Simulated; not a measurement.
# LiNbO3: the cost of one run

Computed with an electronic-structure code (DFT LDA, scalar-relativistic, plane waves, PAW, unless a step's input says otherwise).

The COD cell was measured well above room temperature, so it is larger than a cold one.

3 further runs of the same task are left out: 3 set aside as unsound or not needed. Runs told in other sessions of the task aren't counted.

### 1 The system as given

It takes space group R-3c (No. 167, trigonal). The conventional cell has a = 5.124 Å, b = 5.124 Å, c = 13.555 Å, α = 90.00°, β = 90.00°, γ = 120.00°. Around Li (site symmetry 32) lie 3 O at 1.92 Å. Nb (site symmetry -3) is surrounded by 6 O at 1.97 Å. O (site symmetry 2) has 1 Li at 1.92 Å and 2 Nb at 1.97 Å in its first shell of neighbours.

Structure file:

```xyz
20
Lattice="-5.1241 0.0000 0.0000 -2.5620 -4.4376 0.0000 -2.5620 -1.4792 9.0369" Properties=species:S:1:pos:R:3 pbc="T T T"
Li   -5.1241   -2.9584    7.9073
Li   -7.6861   -4.4376    3.3888
Li   -2.5620   -1.4792    5.6480
Li   -5.1241   -2.9584    1.1296
Nb   -5.1241   -2.9584    4.5184
Nb    0.0000    0.0000    0.0000
Nb   -2.5620   -1.4792    2.2592
Nb   -7.6861   -4.4376    6.7776
O    -3.2003   -2.9584    1.1296
O    -5.7624   -1.4792    5.6480
O    -0.9619   -1.2924    1.1296
O    -6.0859   -4.2507    5.6480
O    -3.5239   -0.1868    1.1296
O    -3.5239   -3.1452    5.6480
O    -4.4858   -4.4376    3.3888
O    -7.0478   -2.9584    7.9073
O    -4.1622   -1.6660    3.3888
O    -9.2863   -4.6244    7.9073
O    -6.7242   -2.7716    3.3888
O    -6.7242   -5.7299    7.9073
```

It is built from the cell relaxed beforehand with the same method (10.27 Å³/atom).

### 2 Zero of energy

The cell is repeated 2 times, 20 atoms in all. The reference gives a free energy of -25262.3749 eV, pressure 0.02 GPa, largest force 0.003 eV/Å and gap on the mesh 2.68 eV. It was computed beforehand with the settings of the runs below.

### 3 Next: a stacking-fault curve

The cut lies on the cell's a–b face, a (0 0 1) plane of area 22.74 Å², between layers 1.13 Å apart (Nb below, Li, O above); the cell is 9.0 Å thick. Vector c is tilted by f times 1·a + 0·b (length 5.124 Å) with the atoms' Cartesian places fixed: one unrelaxed fault per cell.

### 4 At f = 0.200

Contents of input.yaml:

```yaml
crystal:
  lattice:
    - [-5.1240674056, 0.0, 0.0]
    - [-2.5620337028, -4.437572544, 0.0]
    - [-3.5868471839, -1.479190848, 9.0368573106]
  atoms:
    - { symbol: Li, position: [0.2125, 0.375, 0.8125] }
    - { symbol: Li, position: [0.8125, 0.875, 0.3125] }
    - { symbol: Li, position: [0.0125, 0.125, 0.5625] }
    - { symbol: Li, position: [0.6125, 0.625, 0.0625] }
    - { symbol: Nb, position: [0.4125, 0.5, 0.4375] }
    - { symbol: Nb, position: [-0.1875, 0.0, 0.9375] }
    - { symbol: Nb, position: [0.2125, 0.25, 0.1875] }
    - { symbol: Nb, position: [0.6125, 0.75, 0.6875] }
    - { symbol: O, position: [0.2370658425, 0.625, 0.0625] }
    - { symbol: O, position: [0.6370658425, 0.125, 0.5625] }
    - { symbol: O, position: [-0.0120658425, 0.2495658425, 0.0625] }
    - { symbol: O, position: [0.3879341575, 0.7495658425, 0.5625] }
    - { symbol: O, position: [0.6125, 0.0004341575, 0.0625] }
    - { symbol: O, position: [0.0125, 0.5004341575, 0.5625] }
    - { symbol: O, position: [0.1879341575, 0.875, 0.3125] }
    - { symbol: O, position: [0.5879341575, 0.375, 0.8125] }
    - { symbol: O, position: [0.4370658425, 0.2504341575, 0.3125] }
    - { symbol: O, position: [0.8370658425, 0.7504341575, 0.8125] }
    - { symbol: O, position: [0.8125, 0.4995658425, 0.3125] }
    - { symbol: O, position: [0.2125, 0.9995658425, 0.8125] }
basis:
  ecutwfc: 420
kpoints:
  mp_grid: { grid: [5, 5, 3] }
hamiltonian:
  xc: lda
scf:
  occupations: { method: gaussian, width: 0.05 }
output:
  forces: true
  stress: true
  eigenvalues: true
```

Command:

```console
> dft run input.yaml --threads 2 --pin off --max-ram 5120MiB --backend cpu --events-out ev --progress --plain --runs-dir out
```

What time and memory should one allow on 2 threads of Intel Xeon Platinum 8259CL at 2.50GHz (Skylake/Cascade Lake), shared host?

About 26 s, with a peak of 0.85 GiB.
